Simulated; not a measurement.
# Molecular dynamics of Li4V3CrO8

The input (input.yaml):

```yaml
accuracy: low
crystal:
  lattice:
    - [5.28833, 0.0, 0.0]
    - [1.738605, 5.811443, 0.0]
    - [0.001368, 3.1647, 5.176605]
  atoms:
    - { symbol: Li, position: [0.41732872, 0.00481736, 0.27513481] }
    - { symbol: Li, position: [0.54176574, 0.99496594, 0.81956406] }
    - { symbol: Li, position: [0.46153768, 0.54713367, 0.23308779] }
    - { symbol: Li, position: [0.61517838, 0.44256474, 0.748918] }
    - { symbol: V, position: [-0.02963162, 0.03865609, 0.48983055], spin: 1.5 }
    - { symbol: V, position: [0.00191864, -0.01728402, 0.00172849], spin: 1.5 }
    - { symbol: V, position: [0.00417255, 0.51522093, 0.47381337], spin: 1.5 }
    - { symbol: Cr, position: [0.0148392, 0.48969609, -0.01375961], spin: 1.5 }
    - { symbol: O, position: [0.20166909, 0.72529392, 0.38187335] }
    - { symbol: O, position: [0.79076266, 0.71405284, 0.67012282] }
    - { symbol: O, position: [0.2117819, 0.7565143, 0.85885981] }
    - { symbol: O, position: [0.75122664, 0.7408297, 0.20083712] }
    - { symbol: O, position: [0.23906756, 0.27628576, 0.33885661] }
    - { symbol: O, position: [0.75424954, 0.22614069, 0.65861822] }
    - { symbol: O, position: [0.22473868, 0.24605049, 0.87258307] }
    - { symbol: O, position: [0.83769709, 0.23636849, 0.13995017] }
magnetization:
  spin_polarized: true
basis:
  ecutwfc: 420.0
kpoints:
  mp_grid: { grid: [2, 2, 2] }
hamiltonian:
  xc: pbe
  dispersion: d3bj
scf:
  occupations: { method: fermi_dirac, width: 0.002 }
  lower_state_search: "off"
  max_iter: 98
md:
  timestep: 1
  n_steps: 100
  ensemble: nve
  temperature: 1950.0
  initial_velocities: maxwell_boltzmann
  seed: 972923
```

Launched with:

```bash
$ dft run input.yaml --threads 1 --pin off --max-ram 3072MiB --backend cpu --events-out ev --progress --plain --runs-dir out
```

It goes on from the last frame of an earlier run, with new velocities.

Output, in part (step lines):

```
md step     0: t =     0.00 fs  T =  1950.0 K  F+E_penalty+E_count = -17488.58993220 eV  E_kin = 3.780855 eV  conserved = -17484.80907724 eV  (28 SCF iters)
[... lines left out ...]
```

The steps, from the saved trajectory:

```
time (fs)  T (K)  potential energy less start (eV)  conserved less start (meV/atom)
      0.0   1950                             0.000                             0.00
      3.0   1975                            -0.048                            -0.02
      6.0   1996                            -0.090                            -0.06
      9.0   1976                            -0.052                            -0.06
     12.0   1900                             0.096                            -0.03
     15.0   1792                             0.307                             0.02
     18.0   1703                             0.481                             0.07
     21.0   1668                             0.548                             0.07
     24.0   1692                             0.500                             0.04
     27.0   1753                             0.383                            -0.02
     30.0   1811                             0.268                            -0.03
     33.0   1854                             0.186                             0.01
     36.0   1874                             0.148                             0.02
     39.0   1874                             0.146                            -0.06
     42.0   1836                             0.219                            -0.08
     45.0   1736                             0.414                            -0.08
     48.0   1574                             0.728                            -0.04
     51.0   1406                             1.056                             0.03
     54.0   1321                             1.222                             0.09
     57.0   1386                             1.095                             0.06
     60.0   1563                             0.749                            -0.06
     63.0   1735                             0.415                            -0.11
     66.0   1833                             0.226                            -0.09
     69.0   1861                             0.172                            -0.06
     72.0   1850                             0.193                            -0.02
     75.0   1838                             0.217                            -0.01
     78.0   1831                             0.229                            -0.07
     81.0   1784                             0.321                            -0.11
     84.0   1683                             0.518                             0.01
     87.0   1646                             0.590                             0.08
     90.0   1743                             0.400                            -0.05
     93.0   1853                             0.186                            -0.17
     96.0   1877                             0.140                            -0.08
     99.0   1822                             0.248                            -0.01
```

All steps were run. The conserved energy stayed within 0.17 meV per atom of its start (net change 0.017 meV per atom), so the integration is sound. A run of 0.1 ps of so small a system gives no equilibrium averages. No Hubbard correction was used and the magnetic state wasn't searched. The smearing is very narrow for this mesh. Limits of this set-up: coarse k mesh, low accuracy level.

Mean squared displacements from the first frame to the last, about the centre of mass: Li 0.36 Å², V 0.06 Å², Cr 0.01 Å², O 0.06 Å².

Last frame:

```xyz
16
Lattice="5.2883 0.0000 0.0000 1.7386 5.8114 0.0000 0.0014 3.1647 5.1766" Properties=species:S:1:pos:R:3
Li 2.224 0.448 1.040
Li 4.691 8.138 3.779
Li 3.424 3.876 0.749
Li 3.265 4.980 3.685
V 0.127 1.514 2.483
V 0.013 0.042 0.125
V 0.815 4.421 2.544
Cr 0.867 2.877 -0.043
O 2.343 5.376 2.058
O 5.478 6.525 3.122
O 2.597 7.284 4.451
O 5.311 4.928 1.060
O 1.534 2.605 1.933
O 4.542 3.445 3.305
O 1.589 4.316 4.602
O 4.653 2.038 0.870
```

Run time: 23 min on 1 thread of Arm Neoverse V2 (shared host), peak memory 0.91 GiB.
